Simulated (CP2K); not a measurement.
**TeAs under changes of volume**

One of the cells (26.136 Å³/atom); the others are scaled copies at fixed shape and fractional positions:

```
CELL_PARAMETERS angstrom
4.19691 0.00000 0.00000
2.09846 3.63463 0.00000
2.09846 1.21154 3.42677
ATOMIC_POSITIONS crystal
Te 0.50000 0.50000 0.50000
As 0.00000 0.00000 0.00000
```

The cell comes from a database or a generator and needn't be the stable form of this composition.

* Program: CP2K 2026.2
* Functional: LDA
* Potentials or basis: GTH_POTENTIALS Te GTH-PADE-q6, As GTH-PADE-q5; TZVP-MOLOPT-PBE-GTH basis
* Density cutoff: 6123 eV
* k mesh: 8 × 8 × 8
* Occupations: fermi-dirac, width 0.05 eV
* Spin: no spin polarisation

```csv
volume (Å³/atom),energy over the lowest point (meV/atom),pressure (GPa)
24.568,?,?
25.091,0.00,-0.7
25.614,4.50,-2.1
26.136,13.31,-3.3
26.659,25.96,-4.4
27.182,42.05,-5.4
27.705,61.22,-6.3
```

Question: What does the run at 24.568 Å³/atom give?

Answer: Energy over the lowest point 0.29 meV/atom; pressure 0.9 GPa.

Worked out: A Birch-Murnaghan fit of order 3 (a polynomial in V^(-2/3)) to the other rows has its minimum at 24.86 Å³/atom, just outside them, with B0 = V·E''(V) = 74 GPa and B' = 4.4. It gives 0.31 meV/atom at 24.568 Å³/atom, against the run's 0.29, and -dE/dV = 0.9 GPa, against 0.9.

Energies are extrapolated to zero smearing.

Caveats: the basis of atomic orbitals isn't converged, which shifts pressures, moduli and gaps.

Run times: 7 timed runs behind this (LDA single point; inputs of 2 atoms) took 8.8 to 12 s of wall time each (median 10 s), on one thread of Arm Neoverse V2. Launch command: `OMP_NUM_THREADS=1 cp2k.psmp -i teas_eos.inp -o teas_eos.out`. The hosts were shared with other jobs, which can slow a run.
